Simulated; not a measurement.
# C2H7BSi: one molecule under many settings, part 2 of 2

Gaussian basis; the settings change from run to run. Earlier steps stand in the parts before.

## 9. PBE/def2-TZVPD

Options: unrestricted orbitals, atoms shaken by 0.03 Å, a point charge of 1.00 e beside it, D3(BJ) with three-body dispersion.

The input, in.yaml:

```yaml
crystal:
  periodic: [false, false, false]
  atoms:
    - {symbol: B, position_ang: [0.158268, 0.818111, -0.760990]}
    - {symbol: C, position_ang: [0.299140, 1.077134, 0.738488]}
    - {symbol: Si, position_ang: [0.253773, -0.845571, 0.568570]}
    - {symbol: C, position_ang: [-0.784215, -0.511501, -0.967010]}
    - {symbol: H, position_ang: [0.882361, 1.212834, -1.576338]}
    - {symbol: H, position_ang: [-0.604488, 1.170079, 1.253577]}
    - {symbol: H, position_ang: [1.164895, 1.651213, 1.118917]}
    - {symbol: H, position_ang: [1.578822, -1.584711, 0.381538]}
    - {symbol: H, position_ang: [-0.468806, -1.543807, 1.653832]}
    - {symbol: H, position_ang: [-0.710397, -1.065767, -1.901013]}
    - {symbol: H, position_ang: [-1.769337, -0.433984, -0.574439]}
basis:
  gaussian: {orbitals: def2-TZVPD, point_charges: [{charge: 1.00, position_ang: [4.765, -0.148, -0.142]}]}
magnetization: {spin_polarized: true, initial_magnetization: 0}
hamiltonian: {xc: {name: PBE}, dispersion: d3bjatm}
output: {forces: true}
```

Started as:

```sh
$ dft run in.yaml --threads 2 --pin off --events-out ev --progress --plain --max-ram 4352MiB
```

Output (excerpt; [...] marks lines left out):

```text
Functional definition: PBE
  name "PBE"
  cite "Perdew, Burke & Ernzerhof, Phys. Rev. Lett. 77, 3865 (1996) doi:10.1103/PhysRevLett.77.3865"
  parent pbe
[...]
1145 factors; their error is unknown
[...]
mean field -10734.32374395 eV, -394.4791216042 hartree, gradient 1.8e-5 eV, S^2 0.000000; 0 other end points of the search recorded, 0 dependent functions left out
[...]
reference -10734.32380207 eV, -394.4791237402 hartree; 19, 19 occupied and 198, 198 virtual orbitals, 1145 factors
Total energy: -10734.55352884 eV, -394.4875660431 hartree
Atom 0 at     0.158268     0.818111    -0.760990 Å, force    -1.875279    -0.842095    -0.248641 eV/Å
Atom 1 at     0.299140     1.077134     0.738488 Å, force     2.365022    -0.270481    -0.914873 eV/Å
Atom 2 at     0.253773    -0.845571     0.568570 Å, force     0.206501    -0.895227     0.306523 eV/Å
Atom 3 at    -0.784215    -0.511501    -0.967010 Å, force     2.238677     1.239773    -0.369833 eV/Å
Atom 4 at     0.882361     1.212834    -1.576338 Å, force     0.921700     0.160682    -0.749552 eV/Å
Atom 5 at    -0.604488     1.170079     1.253577 Å, force    -1.611788     0.420044     1.333354 eV/Å
Atom 6 at     1.164895     1.651213     1.118917 Å, force    -0.616865    -0.040633     0.099895 eV/Å
Atom 7 at     1.578822    -1.584711     0.381538 Å, force    -0.118838     0.324077    -0.036324 eV/Å
Atom 8 at    -0.468806    -1.543807     1.653832 Å, force    -0.003031    -0.026792     0.251631 eV/Å
Atom 9 at    -0.710397    -1.065767    -1.901013 Å, force    -0.135881    -0.038864    -0.051021 eV/Å
Atom 10 at    -1.769337    -0.433984    -0.574439 Å, force    -1.217829     0.005764     0.379253 eV/Å
Dipole moment:    -0.485829    -0.013213     0.131298 e Å
```

Wall time 8.5 s (2 threads of Arm Neoverse V1, shared host); peak memory 0.31 GiB.

Largest force 2.586 eV/Å, dipole 2.42 D, ⟨S²⟩ 0.000.

## 10. revPBE/aug-cc-pVDZ

Options: atoms shaken by 0.08 Å, density fitting with cc-pVTZ-jkfit, a grid of angular degree 23, a point charge of -1.00 e beside it, D3(BJ) dispersion.

The input, in.yaml:

```yaml
crystal:
  periodic: [false, false, false]
  atoms:
    - {symbol: B, position_ang: [0.266517, 0.695902, -0.820474]}
    - {symbol: C, position_ang: [0.289520, 1.193781, 0.798543]}
    - {symbol: Si, position_ang: [0.130693, -0.846857, 0.633988]}
    - {symbol: C, position_ang: [-0.954985, -0.509277, -0.906158]}
    - {symbol: H, position_ang: [0.833500, 1.071274, -1.598801]}
    - {symbol: H, position_ang: [-0.586356, 1.281698, 1.240308]}
    - {symbol: H, position_ang: [1.091809, 1.496345, 1.061965]}
    - {symbol: H, position_ang: [1.514273, -1.478061, 0.333454]}
    - {symbol: H, position_ang: [-0.548610, -1.551353, 1.576970]}
    - {symbol: H, position_ang: [-0.801300, -1.002956, -1.889617]}
    - {symbol: H, position_ang: [-1.874417, -0.347394, -0.545516]}
basis:
  gaussian: {orbitals: aug-cc-pVDZ, fitting: {mean_field: cc-pVTZ-jkfit}, final_grid: {core_spheres: 8, valence_spheres: 7, degree: 23}, point_charges: [{charge: -1.00, position_ang: [6.063, 0.333, -0.117]}]}
hamiltonian: {xc: {name: revPBE}, dispersion: d3bj}
output: {forces: true}
```

Same command.

Output (excerpt; [...] marks lines left out):

```text
Functional definition: revPBE
  name "revPBE"
  cite "Zhang & Yang, Phys. Rev. Lett. 80, 890 (1998) doi:10.1103/PhysRevLett.80.890"
  cite "Perdew, Burke & Ernzerhof, Phys. Rev. Lett. 77, 3865 (1996) doi:10.1103/PhysRevLett.77.3865"
[...]
568 factors; integrals over basis functions are off by at most 1.9e-1 eV
[...]
mean field -10736.00398166 eV, -394.5408692012 hartree, gradient 3.1e-5 eV, S^2 0.000000; 0 other end points of the search recorded, 0 dependent functions left out
[...]
reference -10736.00412998 eV, -394.5408746520 hartree; 19, 19 occupied and 140, 140 virtual orbitals, 568 factors
Total energy: -10736.58898926 eV, -394.5623678338 hartree
Atom 0 at     0.266517     0.695902    -0.820474 Å, force    -6.763105    -0.717637     6.313108 eV/Å
Atom 1 at     0.289520     1.193781     0.798543 Å, force    -5.758461    -7.582733    -8.882536 eV/Å
Atom 2 at     0.130693    -0.846857     0.633988 Å, force     2.781305     1.080101    -1.910628 eV/Å
Atom 3 at    -0.954985    -0.509277    -0.906158 Å, force     6.728052     0.628693    -2.406800 eV/Å
Atom 4 at     0.833500     1.071274    -1.598801 Å, force     3.958035     1.545528    -4.519987 eV/Å
Atom 5 at    -0.586356     1.281698     1.240308 Å, force    -4.589391     1.117729     2.524153 eV/Å
Atom 6 at     1.091809     1.496345     1.061965 Å, force    10.712179     4.752863     4.311834 eV/Å
Atom 7 at     1.514273    -1.478061     0.333454 Å, force    -0.674639     0.114074     0.180956 eV/Å
Atom 8 at    -0.548610    -1.551353     1.576970 Å, force    -1.602660    -1.530619     2.553849 eV/Å
Atom 9 at    -0.801300    -1.002956    -1.889617 Å, force    -0.628983    -0.273836     0.513823 eV/Å
Atom 10 at    -1.874417    -0.347394    -0.545516 Å, force    -4.131739     0.868513     1.314184 eV/Å
Dipole moment:     0.157074    -0.053920     0.130491 e Å
```

Run time: 1.9 s. Hardware: 2 threads of Arm Neoverse V1, shared host.

Largest force 13.021 eV/Å, dipole 1.01 D.

## 11. The runs in one table

| level | charge | multiplicity | geometry | functions | energy (eV) | time |
| --- | --- | --- | --- | --- | --- | --- |
| PBE0-DH/aug-cc-pVDZ | 0 | 1 | relaxed | 159 | -10734.100 | 56 s |
| B3LYP5/pcseg-2 | 1 | 2 | shaken | 222 | -10725.393 | 15 s |
| B2PLYP/def2-TZVPD | 0 | 1 | relaxed | 217 | -10736.491 | 12 s |
| B3LYP5/def2-SVP | 0 | 1 | shaken | 95 | -10733.290 | 7.5 s |
| PBE0/def2-SVP | 0 | 3 | shaken | 95 | -10740.995 | 12 s |
| wB97M-V/def2-SVP | 0 | 1 | shaken | 95 | -10724.403 | 10 s |
| PBEsol/aug-cc-pVDZ | 0 | 1 | shaken | 159 | -10705.008 | 3.3 s |
| PBE/def2-TZVPD | 0 | 1 | shaken, point charge | 217 | -10734.554 | 8.5 s |
| revPBE/aug-cc-pVDZ | 0 | 1 | shaken, point charge | 159 | -10736.589 | 1.9 s |

## 12. Outcome

The summary covers parts 1 to 2.

```
                                         quantity                      value
                                             runs                          9
                                         quickest  revPBE/aug-cc-pVDZ, 1.9 s
                                          slowest  PBE0-DH/aug-cc-pVDZ, 56 s
spread of total energies, same state and geometry                     2.4 eV
```

**Reading.** PBE0-DH/aug-cc-pVDZ took 30 times as long as revPBE/aug-cc-pVDZ. The jobs differ in tasks and options as well as level. The totals spread over 2 eV; they can't be compared across methods or bases. At the PBE0-D4/def2-TZVP geometry and in the same state, runs without warnings or point charges leave forces up to 0.36 eV/Å (PBE0-DH/aug-cc-pVDZ), against 24.6 eV/Å where the atoms were moved.
